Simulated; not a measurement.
# Ge3Sb2Te6: In on a Sb site

What does In on a Sb site do to the electrons of Ge3Sb2Te6 (R3m host)? The defect is relaxed in a supercell and its densities are compared with the perfect crystal's.

Computed with an electronic-structure code (DFT PBE, scalar-relativistic, plane waves, PAW, unless a step's input says otherwise).

## (1) The structure to begin with

It takes space group R3m (No. 160, trigonal). Conventional cell: a = 4.260 Å, b = 4.260 Å, c = 64.931 Å, α = 90.00°, β = 90.00°, γ = 120.00°. Ge (site symmetry 3m) has 6 Te at 2.84 to 3.29 Å in its first shell of neighbours. Ge (site symmetry 3m) has 3 Te at 2.84 Å in its first shell of neighbours. Sb (site symmetry 3m) is surrounded by 6 Te at 3.01 to 3.21 Å. Sb (site symmetry 3m) is surrounded by 6 Te at 3.02 to 3.18 Å. Te (site symmetry 3m) is surrounded by 6 Sb at 3.18 to 3.21 Å. Te (site symmetry 3m) has 3 Sb at 3.01 Å and 3 Ge at 3.29 Å in its first shell of neighbours. Te (site symmetry 3m) has 3 Ge at 2.84 Å in its first shell of neighbours. Only part of the 11 independent sites is listed.

Coordinates:

```
CELL_PARAMETERS angstrom
-4.25954 -7.37773 0.00000
4.25954 -7.37773 0.00000
0.00000 -2.45924 21.64357
ATOMIC_POSITIONS crystal
Ge 0.77064 0.77064 0.37618
Ge 0.77064 0.27064 0.37618
Ge 0.27064 0.77064 0.37618
Ge 0.27064 0.27064 0.37618
Ge 0.63297 0.63297 0.20217
Ge 0.63297 0.13297 0.20217
Ge 0.13297 0.63297 0.20217
Ge 0.13297 0.13297 0.20217
Ge 0.67870 0.67870 0.92781
Ge 0.67870 0.17870 0.92781
Ge 0.17870 0.67870 0.92781
Ge 0.17870 0.17870 0.92781
Sb 0.54223 0.54223 0.74663
Sb 0.54223 0.04223 0.74663
Sb 0.04223 0.54223 0.74663
Sb 0.04223 0.04223 0.74663
Sb 0.90696 0.90696 0.55823
Sb 0.90696 0.40696 0.55823
Sb 0.40696 0.90696 0.55823
Sb 0.40696 0.40696 0.55823
Te 0.72473 0.72473 0.65163
Te 0.72473 0.22473 0.65163
Te 0.22473 0.72473 0.65163
Te 0.22473 0.22473 0.65163
Te 0.86219 0.86219 0.82684
Te 0.86219 0.36219 0.82684
Te 0.36219 0.86219 0.82684
Te 0.36219 0.36219 0.82684
Te 0.94826 0.94826 0.31043
Te 0.94826 0.44826 0.31043
Te 0.44826 0.94826 0.31043
Te 0.44826 0.44826 0.31043
Te 0.50116 0.50116 0.99306
Te 0.50116 0.00116 0.99306
Te 0.00116 0.50116 0.99306
Te 0.00116 0.00116 0.99306
Te 0.58714 0.58714 0.47715
Te 0.58714 0.08714 0.47715
Te 0.08714 0.58714 0.47715
Te 0.08714 0.08714 0.47715
Te 0.81052 0.81052 0.13687
Te 0.81052 0.31052 0.13687
Te 0.31052 0.81052 0.13687
Te 0.31052 0.31052 0.13687
```

The runs take a perfect supercell of 44 atoms; the defect goes to fractional position (0.542, 0.542, 0.747).

## (2) The perfect supercell

File input.yaml:

```yaml
crystal:
  lattice:
    - [-4.259536, -7.377732, 0.0]
    - [4.259536, -7.377732, 0.0]
    - [0.0, -2.459244, 21.643568]
  atoms:
    - { symbol: Ge, position: [0.770636, 0.770636, 0.376184] }
    - { symbol: Ge, position: [0.770636, 0.270636, 0.376184] }
    - { symbol: Ge, position: [0.270636, 0.770636, 0.376184] }
    - { symbol: Ge, position: [0.270636, 0.270636, 0.376184] }
    - { symbol: Ge, position: [0.632972, 0.632972, 0.202168] }
    - { symbol: Ge, position: [0.632972, 0.132972, 0.202168] }
    - { symbol: Ge, position: [0.132972, 0.632972, 0.202168] }
    - { symbol: Ge, position: [0.132972, 0.132972, 0.202168] }
    - { symbol: Ge, position: [0.678698, 0.678698, 0.927812] }
    - { symbol: Ge, position: [0.678698, 0.178698, 0.927812] }
    - { symbol: Ge, position: [0.178698, 0.678698, 0.927812] }
    - { symbol: Ge, position: [0.178698, 0.178698, 0.927812] }
    - { symbol: Sb, position: [0.542228, 0.542228, 0.746632] }
    - { symbol: Sb, position: [0.542228, 0.042228, 0.746632] }
    - { symbol: Sb, position: [0.042228, 0.542228, 0.746632] }
    - { symbol: Sb, position: [0.042228, 0.042228, 0.746632] }
    - { symbol: Sb, position: [0.906961, 0.906961, 0.558234] }
    - { symbol: Sb, position: [0.906961, 0.406961, 0.558234] }
    - { symbol: Sb, position: [0.406961, 0.906961, 0.558234] }
    - { symbol: Sb, position: [0.406961, 0.406961, 0.558234] }
    - { symbol: Te, position: [0.724728, 0.724728, 0.651631] }
    - { symbol: Te, position: [0.724728, 0.224728, 0.651631] }
    - { symbol: Te, position: [0.224728, 0.724728, 0.651631] }
    - { symbol: Te, position: [0.224728, 0.224728, 0.651631] }
    - { symbol: Te, position: [0.862194, 0.862194, 0.826836] }
    - { symbol: Te, position: [0.862194, 0.362194, 0.826836] }
    - { symbol: Te, position: [0.362194, 0.862194, 0.826836] }
    - { symbol: Te, position: [0.362194, 0.362194, 0.826836] }
    - { symbol: Te, position: [0.948262, 0.948262, 0.310428] }
    - { symbol: Te, position: [0.948262, 0.448262, 0.310428] }
    - { symbol: Te, position: [0.448262, 0.948262, 0.310428] }
    - { symbol: Te, position: [0.448262, 0.448262, 0.310428] }
    - { symbol: Te, position: [0.501156, 0.501156, 0.993063] }
    - { symbol: Te, position: [0.501156, 0.001156, 0.993063] }
    - { symbol: Te, position: [0.001156, 0.501156, 0.993063] }
    - { symbol: Te, position: [0.001156, 0.001156, 0.993063] }
    - { symbol: Te, position: [0.587142, 0.587142, 0.477147] }
    - { symbol: Te, position: [0.587142, 0.087142, 0.477147] }
    - { symbol: Te, position: [0.087142, 0.587142, 0.477147] }
    - { symbol: Te, position: [0.087142, 0.087142, 0.477147] }
    - { symbol: Te, position: [0.810522, 0.810522, 0.136868] }
    - { symbol: Te, position: [0.810522, 0.310522, 0.136868] }
    - { symbol: Te, position: [0.310522, 0.810522, 0.136868] }
    - { symbol: Te, position: [0.310522, 0.310522, 0.136868] }
basis:
  ecutwfc: 420
  fft_grid_basis: typed
kpoints:
  mp_grid: { grid: [2, 2, 1] }
hamiltonian:
  xc: pbe
  pseudopotentials: { kind: paw }
scf:
  occupations: { method: gaussian, width: 0.05 }
output:
  forces: true
  stress: false
  eigenvalues: true
  bader: false
  write_density: true
  volumetric_format: npy
```

On the command line:

```
$ dft run input.yaml --threads 8 --pin off --max-ram 16384MiB --backend cpu --events-out ev --progress --plain --runs-dir out
```

Log (excerpt; [...] marks lines left out):

```text
Warning: RAYON_NUM_THREADS=8 ignored (pool sized by the plan → 8); use --threads N
[...]
Pseudopotentials: kind: paw
Pseudopotential: Ge, paw, valence charge 14, recommended cutoff 420 eV (normal), Ge.paw
Pseudopotential: Sb, paw, valence charge 15, recommended cutoff 420 eV (normal), Sb.paw
Pseudopotential: Te, paw, valence charge 16, recommended cutoff 420 eV (normal), Te.paw
Functional definition: PBE
[...]
Crystal: 44 atoms, lattice volume = 1360.329 Å³
Basis set: ecut = 420 eV, 26641 PW (Γ), exchange–correlation on 120×120×300 points (8 copies of the dense FFT grid, shifted against one another)
Bands: 404, of which v1, the nominal top of the filled ones, is band 336 counted from 1 (335 counted from 0)
[...]
SCF converged after 9 iterations
Free energy (F): -270939.001596 eV
[...]
E sigma→0 (E₀):  -270939.001097 eV
Entropy (-TS):   -0.000998 eV (-0.023 meV/atom)
Fermi energy:    8.736072 eV
[...]
--- Forces (eV/Å), atoms counted from 1 ---
  atom   1  Ge     0.00000000    -0.00192544    -0.17428015
  atom   2  Ge     0.00000000    -0.00192544    -0.17428015
  atom   3  Ge     0.00000000    -0.00192544    -0.17428015
  atom   4  Ge     0.00000000    -0.00192544    -0.17428015
  atom   5  Ge     0.00000000    -0.02968186    -0.09588346
  atom   6  Ge     0.00000000    -0.02968186    -0.09588346
  atom   7  Ge     0.00000000    -0.02968186    -0.09588346
  atom   8  Ge     0.00000000    -0.02968186    -0.09588346
[...]
--- Band table (eV) ---
[...]
```

Run time: 18 s. Hardware: 8 threads of Arm Neoverse V2, shared host; peak memory 6.9 GiB.

(Continued in part 2 of 4.)
